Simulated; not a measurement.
# CuSe2: a trial structure relaxed, part 2 of 2

Where does CuSe2 go from the start given, structure listed in a database for this formula (Pa-3, No. 205)?

DFT PBE, scalar-relativistic, plane waves, PAW.

## Step 3: The relaxation

input.yaml reads:

```yaml
crystal:
  lattice:
    - [6.1343199168, 0.0, 0.0]
    - [0.0, 6.1343199168, 0.0]
    - [0.0, 0.0, 6.1343199168]
  atoms:
    - { symbol: Cu, position: [0.0, 0.0, 0.0] }
    - { symbol: Cu, position: [0.5, 0.0, 0.5] }
    - { symbol: Cu, position: [0.5, 0.5, 0.0] }
    - { symbol: Cu, position: [0.0, 0.5, 0.5] }
    - { symbol: Se, position: [0.39030787, 0.39030787, 0.39030787] }
    - { symbol: Se, position: [0.10969213, 0.60969213, 0.89030787] }
    - { symbol: Se, position: [0.89030787, 0.10969213, 0.60969213] }
    - { symbol: Se, position: [0.60969213, 0.89030787, 0.10969213] }
    - { symbol: Se, position: [0.60969213, 0.60969213, 0.60969213] }
    - { symbol: Se, position: [0.89030787, 0.39030787, 0.10969213] }
    - { symbol: Se, position: [0.10969213, 0.89030787, 0.39030787] }
    - { symbol: Se, position: [0.39030787, 0.10969213, 0.89030787] }
basis:
  ecutwfc: 420
kpoints:
  mp_grid: { grid: [6, 6, 6] }
hamiltonian:
  xc: pbe
scf:
  occupations: { method: gaussian, width: 0.1 }
output:
  forces: true
  stress: true
  eigenvalues: true
relax:
  adjacent_minimum: "off"
  f_tol: 0.01
  max_steps: 80
  cell: { stress_tol: 0.05 }
```

Command:

```console
$ dft run input.yaml --threads 1 --pin off --max-ram 2560MiB --backend cpu --events-out ev --progress --plain --runs-dir out
```

The log of the run:

```text
Warning: RAYON_NUM_THREADS=1 ignored (pool sized by the plan → 1); use --threads N
Engine: dft, aarch64-unknown-linux-gnu
Pseudopotentials: kind: paw
Pseudopotential: Cu, paw, valence charge 19, recommended cutoff 420 eV (normal), Cu.paw
Pseudopotential: Se, paw, valence charge 16, recommended cutoff 420 eV (normal), Se.paw
Functional definition: PBE
  parameter kappa = 0.804
  parameter beta = 0.06672455060314922
  exchange = pbe_x(kappa = kappa, mu = beta*pi^2/3)
  correlation = pbe_c(beta = beta)
Crystal: 12 atoms, lattice volume = 230.834 Å³
Basis set: ecut = 420 eV, 4553 PW (Γ), exchange–correlation on 90×90×90 points (8 copies of the dense FFT grid, shifted against one another)
Bands: 123, of which v1, the nominal top of the filled ones, is band 102 counted from 1 (101 counted from 0)
Symmetry: 24 space group operations
Space group: Pa-3 (ITA 205), of the structure as read, at distance tolerance 6.1e-5 Å
k-points: 24 of 216
Non-local potential: Cu, projectors of the file, l = 0: 3, l = 1: 2, l = 2: 3, l = 3: 1
Non-local potential: Se, projectors of the file, l = 0: 2, l = 1: 2, l = 2: 3, l = 3: 1
PAW form: soft (Blöchl's): semilocal exchange-correlation on the pseudo side does not see the compensation charge
PAW one-centre angular grid: Cu, 590 points (default); XC on 64 Gauss nodes
PAW one-centre angular grid: Se, 590 points (default); XC on 64 Gauss nodes
Initial density: superposition of atomic densities (neutral atoms: chi_scale 0, normalization atom), corrected by the library's trained network
Initial wavefunctions: pseudopotential atomic-orbital guess
Functional: x = pbe(κ = 0.804, μ = 0.2195149727645171), c = pbe(β = 0.06672455060314922)
SCF iter   1: F=—  HF=-70254.258244 eV  |F-HF|=—  |Δ(HF+E_count)|=         —  Δρ=1.59e-3  dr2=2.87e-3  ethr=1.77e-3  ⟨swp⟩=5.3  Hψ=10172  notcnv=0  defer=82
preconditioner: auto → LDOS  [metal: Δε(μ)=0.017 eV  Ē_g=9.782 eV  σ=0.100 eV  W_gap=0.09  n_scr=80 (ndim 8)  ℏωp=23.4 eV  f_vac=0.011  D(μ)=9.08/eV (n_scr^D=80)  β→1.0]
SCF iter   2: F=—  HF=-70254.259564 eV  |F-HF|=—  |Δ(HF+E_count)|=   1.32e-3  Δρ=3.42e-4  dr2=3.04e-4  ethr=1.41e-6  ⟨swp⟩=2.4  Hψ=5875  notcnv=0  defer=120
SCF iter   3: F=—  HF=-70254.259682 eV  |F-HF|=—  |Δ(HF+E_count)|=   1.18e-4  Δρ=8.09e-4  dr2=9.92e-4  ethr=1.49e-7  ⟨swp⟩=2.0  Hψ=5059  notcnv=0  defer=120  recentre
SCF iter   4: F=—  HF=-70254.259547 eV  |F-HF|=—  |Δ(HF+E_count)|=   1.35e-4  Δρ=4.48e-4  dr2=3.66e-4  ethr=1.49e-7  ⟨swp⟩=2.0  Hψ=3335  notcnv=0  defer=120
SCF iter   5: F=—  HF=-70254.259527 eV  |F-HF|=—  |Δ(HF+E_count)|=   1.92e-5  Δρ=3.22e-4  dr2=1.60e-4  ethr=1.49e-7  ⟨swp⟩=1.0  Hψ=2600  notcnv=0  defer=120
SCF iter   6: F=—  HF=-70254.259481 eV  |F-HF|=—  |Δ(HF+E_count)|=   4.66e-5  Δρ=3.95e-5  dr2=2.32e-6  ethr=7.82e-8  ⟨swp⟩=2.0  Hψ=3243  notcnv=0  defer=120
SCF iter   7: F=—  HF=-70254.259421 eV  |F-HF|=—  |Δ(HF+E_count)|=   5.95e-5  Δρ=5.87e-6  dr2=5.52e-8  ethr=4.90e-11  ⟨swp⟩=8.1  Hψ=14734  notcnv=0
SCF iter   8: F=-70254.259421 eV  HF=-70254.259421 eV  |F-HF|=1.32e-9  |Δ(HF+E_count)|=   2.02e-8  Δρ=1.60e-6  dr2=4.86e-9  ethr=2.70e-11  ⟨swp⟩=2.9  Hψ=8317  notcnv=0
SCF 1 converged in 8 iterations: F = -70254.259421 eV  dr2 = 4.86e-9
relax step   1: F+E_penalty+E_count = -70254.25942129 eV  Δ(F+E_penalty+E_count) = +0.000e0 eV  max|allowed force component| = 2.137e-1 eV/Å  Δτ_max = 0.0000 Å  P = +1.823 GPa  Ω = 230.834 Å³  (8 SCF iters, dr2 threshold 1.00e-7 eV, accepted)
[... 14 lines left out ...]
relax step   2: F+E_penalty+E_count = -70254.29925728 eV  Δ(F+E_penalty+E_count) = -3.984e-2 eV  max|allowed force component| = 3.948e-2 eV/Å  Δτ_max = 0.0096 Å  P = +0.023 GPa  Ω = 235.136 Å³  energy of the carried Pulay correction = -9.680e-4 eV  (7 SCF iters, dr2 threshold 1.20e-6 eV, accepted)
[... 10 lines left out ...]
relax step   3: F+E_penalty+E_count = -70254.30043260 eV  Δ(F+E_penalty+E_count) = -1.175e-3 eV  max|allowed force component| = 8.942e-3 eV/Å  Δτ_max = 0.0034 Å  P = -0.023 GPa  Ω = 234.936 Å³  energy of the carried Pulay correction = -9.234e-4 eV  (6 SCF iters, dr2 threshold 9.74e-8 eV, accepted)
[... 12 lines left out ...]
relax step   4: F+E_penalty+E_count = -70254.30131844 eV  Δ(F+E_penalty+E_count) = -8.858e-4 eV  max|allowed force component| = 8.896e-3 eV/Å  Δτ_max = 0.0000 Å  P = -0.027 GPa  Ω = 234.936 Å³  stress off target by 2.69e-2 GPa  SCF on the basis re-selected at this cell (its energy is not comparable with the rows above)  (8 SCF iters)
basis re-selected at this cell: Δ(F+E_penalty+E_count) = -8.858e-4 eV, ΔP = -0.004 GPa vs the last step (what re-selecting the basis moved, of the pressure what is left beyond the Pulay correction that the steps carried, after the strain that the cell walked since its last selection, with what the two solves' SCF thresholds leave and, on support functions, any second-order correction that the steps lacked; it is no measure of the basis error at this ecutwfc). This SCF's stress stands 2.69e-2 GPa from its target on what of the cell is left free (relax.cell.stress_tol is 5.00e-2 GPa) and its largest allowed force component is 8.90e-3 eV/Å (relax.f_tol is 1.00e-2 eV/Å): within both
SCF converged after 8 iterations
Free energy (F): -70254.301318 eV
Harris-Foulkes:  -70254.301318 eV  (|F-HF|=1.46e-11)
Internal energy: -70254.254522 eV  (E = F + TS)
E sigma→0 (E₀):  -70254.277920 eV
Entropy (-TS):   -0.046797 eV (-3.900 meV/atom)
Fermi energy:    10.665619 eV
--- Per-component energies (eV) ---
  E_band       = -4701.006358
  E_kinetic    = 2136.122886
  E_local      = -37786.041233  (includes V_loc(G=0)·N_el)
  E_nonlocal   = -3177.789597
  E_hartree    = 17730.184078
  E_xc         = -1184.608012
  E_vxc        = -1238.255411  (∫ρ·V_xc dr)
  E_paw        = -21963.346320  (= ΣΔE_a)
  E_vpaw       = -95.407267  (= ΣTr[D̂ρ^β])
  E_aug_tail   = -0.003841  (compensation charges beyond the density's cutoff)
  E_ewald      = -26008.772484
  E_smearing   = -0.046797  (= −TS)
  E_closure    = -0.000000  (closes the sum)
  Σ components = -70254.301318   (vs F -70254.301318, Δ=0.00e0)
--- Forces (eV/Å), atoms counted from 1 ---
  atom   1  Cu    -0.00000000    -0.00000000     0.00000000
  atom   2  Cu     0.00000000    -0.00000000     0.00000000
  atom   3  Cu    -0.00000000    -0.00000000    -0.00000000
  atom   4  Cu    -0.00000000    -0.00000000    -0.00000000
  atom   5  Se    -0.00889578    -0.00889578    -0.00889578
  atom   6  Se     0.00889578     0.00889578    -0.00889578
  atom   7  Se    -0.00889578     0.00889578     0.00889578
  atom   8  Se     0.00889578    -0.00889578     0.00889578
  atom   9  Se     0.00889578     0.00889578     0.00889578
  atom  10  Se    -0.00889578    -0.00889578     0.00889578
  atom  11  Se     0.00889578    -0.00889578    -0.00889578
  atom  12  Se    -0.00889578     0.00889578    -0.00889578
  max |Σ_I F_I| component: 1.04e-17 eV/Å
--- Stress (GPa, compression-positive) ---
       -0.026934       0.000000       0.000000
        0.000000      -0.026934       0.000000
        0.000000       0.000000      -0.026934
  P = ⅓ Tr σ = -0.0269 GPa (-0.269 kbar)
--- Band table (eV; the first three rows and the last of 24) ---
  k-point 0: bands = ["-101.7682", "-101.7682", "-101.7682", "-101.7682", "-59.1524", "-59.1524", "-59.1524", "-59.1524", "-59.1524", "-59.1523", "-59.1523", "-59.1523", "-59.1478", "-59.1478", "-59.1478", "-59.1478", "-37.7029", "-37.7029", "-37.7029", "-37.7024", "-37.6231", "-37.6231", "-37.6231", "-37.6231", "-37.6226", "-37.6226", "-37.6225", "-37.6225", "-37.6225", "-37.6222", "-37.6222", "-37.6222", "-37.5985", "-37.5985", "-37.5985", "-37.5985", "-37.5985", "-37.5983", "-37.5983", "-37.5983", "-37.4726", "-37.4726", "-37.4726", "-37.4723", "-37.4723", "-37.4723", "-37.4718", "-37.4718", "-37.4702", "-37.4702", "-37.4702", "-37.4699", "-37.4699", "-37.4696", "-37.4696", "-37.4696", "-4.8665", "-3.6629", "-3.6629", "-3.6629", "-1.4825", "-1.4825", "-1.4825", "-0.8210", "5.3272", "5.3272", "5.3272", "5.6965", "5.6965", "5.6965", "6.0213", "6.0213", "6.0213", "6.1224", "6.4586", "6.4586", "7.0656", "7.0656", "7.0656", "7.1872", "7.1872", "8.0075", "8.0075", "8.0075", "8.1310", "8.1310", "8.1554", "8.1554", "8.1554", "8.1642", "8.1642", "8.1642", "8.1795", "8.1795", "8.1795", "8.2053", "9.0023", "9.0023", "9.0023", "11.1022", "11.1022", "11.1022", "11.7416", "11.7712", "11.7712", "13.1676", "13.1676", "13.1676", "13.8895", "16.3824", "16.3824", "16.3824", "16.6433", "16.6433", "16.6433", "17.9690", "18.0837", "18.0837", "18.0837", "18.1215", "18.1215", "18.1215", "18.3704"]
[... 3 lines left out ...]
--- Relaxed structure (3 steps of the walk, 3 accepted, 1 SCFs on fresh bases) ---
  F+E_penalty+E_count = -70254.30131844 eV   max|allowed force component| = 8.896e-3 eV/Å   (the final SCF, on the basis selected at the relaxed cell)
  cell:  # Å, volume = 234.9358 Å³
    - [6.170443965449295, 4.365441207277734e-33, 0.0]
    - [4.365441207277734e-33, 6.170443965449295, 0.0]
    - [0.0, 0.0, 6.170443965449295]
  atoms:
    - { symbol: Cu, position: [-1.1782910870757813e-20, 5.891455435378768e-21, 3.534873261227245e-20] }
    - { symbol: Cu, position: [0.5, 5.891455435378863e-21, 0.5] }
    - { symbol: Cu, position: [0.5, 0.5, 3.5348732612272454e-20] }
    - { symbol: Cu, position: [-1.1782910870757732e-20, 0.5, 0.5] }
    - { symbol: Se, position: [0.3890914962540981, 0.3890914962540981, 0.3890914962540981] }
    - { symbol: Se, position: [0.11090850374590192, 0.6109085037459019, 0.889091496254098] }
    - { symbol: Se, position: [0.889091496254098, 0.11090850374590192, 0.6109085037459019] }
    - { symbol: Se, position: [0.6109085037459019, 0.889091496254098, 0.11090850374590192] }
    - { symbol: Se, position: [0.6109085037459019, 0.6109085037459019, 0.6109085037459019] }
    - { symbol: Se, position: [0.889091496254098, 0.3890914962540981, 0.11090850374590192] }
    - { symbol: Se, position: [0.11090850374590192, 0.889091496254098, 0.3890914962540981] }
    - { symbol: Se, position: [0.3890914962540981, 0.11090850374590192, 0.889091496254098] }
```

Wall time 4 min (1 thread of Arm Neoverse V1, shared host); peak memory 0.83 GiB.

The steps of the relaxation:

```
step  E - E(step 1) (eV/cell)  largest force component (eV/Å)  pressure (GPa)  volume (Å³)
   1                   0.0000                          0.2137            1.82       230.83
   2                  -0.0398                          0.0395            0.02       235.14
   3                  -0.0410                          0.0089           -0.02       234.94
   4                  -0.0419                          0.0089           -0.03       234.94
```

Step 1 is the start. Step 4 repeats the geometry before it on a plane-wave basis chosen anew for that cell, so its energy need not be comparable with the rows above.

|  | before | after | change |
| --- | --- | --- | --- |
| a (Å) | 6.134 | 6.170 | +0.6 % |
| b (Å) | 6.134 | 6.170 | +0.6 % |
| c (Å) | 6.134 | 6.170 | +0.6 % |
| volume (Å³/atom) | 19.24 | 19.58 | +1.8 % |
| shortest distance (Å) | 2.331 | 2.371 | +1.7 % |
| space group (0.01 Å) | Pa-3 | Pa-3 | same |

The run keeps the 24 symmetry operations of the start, so it could not have lowered the symmetry.

## Step 4: Variant: xc revpbe, occupations.width 0.2, ecutwfc left out

input.yaml reads:

```yaml
crystal:
  lattice:
    - [6.1704439654, 0.0, 0.0]
    - [0.0, 6.1704439654, 0.0]
    - [0.0, 0.0, 6.1704439654]
  atoms:
    - { symbol: Cu, position: [0.0, 0.0, 0.0] }
    - { symbol: Cu, position: [0.5, 0.0, 0.5] }
    - { symbol: Cu, position: [0.5, 0.5, 0.0] }
    - { symbol: Cu, position: [0.0, 0.5, 0.5] }
    - { symbol: Se, position: [0.3890914963, 0.3890914963, 0.3890914963] }
    - { symbol: Se, position: [0.1109085037, 0.6109085037, 0.8890914963] }
    - { symbol: Se, position: [0.8890914963, 0.1109085037, 0.6109085037] }
    - { symbol: Se, position: [0.6109085037, 0.8890914963, 0.1109085037] }
    - { symbol: Se, position: [0.6109085037, 0.6109085037, 0.6109085037] }
    - { symbol: Se, position: [0.8890914963, 0.3890914963, 0.1109085037] }
    - { symbol: Se, position: [0.1109085037, 0.8890914963, 0.3890914963] }
    - { symbol: Se, position: [0.3890914963, 0.1109085037, 0.8890914963] }
kpoints:
  mp_grid: { grid: [6, 6, 6] }
hamiltonian:
  xc: revpbe
scf:
  occupations: { method: gaussian, width: 0.2 }
output:
  forces: true
  eigenvalues: true
  stress: true
```

Command:

```console
$ dft run input.yaml --threads 1 --pin off --max-ram 2560MiB --backend cpu --events-out ev --progress --plain --runs-dir out
```

The log of the run (excerpt; [...] marks lines left out):

```text
Warning: RAYON_NUM_THREADS=1 ignored (pool sized by the plan → 1); use --threads N
[...]
Pseudopotentials: kind: paw
Pseudopotential: Cu, paw, valence charge 19, recommended cutoff 420 eV (normal), Cu.paw
Pseudopotential: Se, paw, valence charge 16, recommended cutoff 420 eV (normal), Se.paw
Functional definition: revPBE
[...]
Crystal: 12 atoms, lattice volume = 234.936 Å³
Basis set: ecut = 420 eV, 4625 PW (Γ), exchange–correlation on 90×90×90 points (8 copies of the dense FFT grid, shifted against one another)
Bands: 123, of which v1, the nominal top of the filled ones, is band 102 counted from 1 (101 counted from 0)
Symmetry: 24 space group operations
Space group: Pa-3 (ITA 205), of the structure as read, at distance tolerance 6.2e-5 Å
k-points: 24 of 216
[...]
SCF converged after 8 iterations
Free energy (F): -70303.312712 eV
[...]
E sigma→0 (E₀):  -70303.241184 eV
Entropy (-TS):   -0.143055 eV (-11.921 meV/atom)
Fermi energy:    10.749113 eV
[...]
--- Forces (eV/Å), atoms counted from 1 ---
  atom   1  Cu     0.00000000    -0.00000000    -0.00000000
  atom   2  Cu     0.00000000    -0.00000000    -0.00000000
  atom   3  Cu     0.00000000    -0.00000000     0.00000000
  atom   4  Cu     0.00000000    -0.00000000     0.00000000
  atom   5  Se    -0.00253447    -0.00253447    -0.00253447
  atom   6  Se     0.00253447     0.00253447    -0.00253447
  atom   7  Se    -0.00253447     0.00253447     0.00253447
  atom   8  Se     0.00253447    -0.00253447     0.00253447
[...]
--- Stress (GPa, compression-positive) ---
        1.788975       0.000000       0.000000
        0.000000       1.788975       0.000000
        0.000000       0.000000       1.788975
  P = ⅓ Tr σ = 1.7890 GPa (17.890 kbar)
--- Band table (eV; the first three rows and the last of 24) ---
[...]
```

It took 47 s on 1 thread of Arm Neoverse V1, shared host; peak memory 0.8 GiB.

| run | ending | energy change | pressure (GPa) | gap (eV) | force (eV/Å) | cycles | time |
| --- | --- | --- | --- | --- | --- | --- | --- |
| step 3 | converged | - | 0.0 | 0.00 | 0.02 | - | 4 min |
| variant | converged | not comparable | 1.8 | 0.00 | 0.00 | 8 | 47 s |

A change of functional puts the total energy on another scale; the pressure goes from 0.0 to 1.8 GPa. The smearing changed too.

## Step 5: Results

What follows sums up all 2 parts. Changes of volume or cell count from the first structure of part 1.

Formation energies count from the elements, computed with the same settings in runs not shown here.

```
                          quantity                                                                      value
                              cell  a = 6.170 Å, b = 6.170 Å, c = 6.170 Å, α = 90.00°, β = 90.00°, γ = 90.00°
                       space group                                                             Pa-3 (No. 205)
                            volume                                                              19.58 Å³/atom
                   gap on the mesh                                                               none (metal)
formation energy from the elements                                                             -0.079 eV/atom
```

**Reading.** The space group stayed Pa-3, and from the first guess the volume went from 19.24 to 19.58 Å³/atom. With -0.08 eV/atom it lies under the elements, which doesn't yet make it stable against other compounds of them.
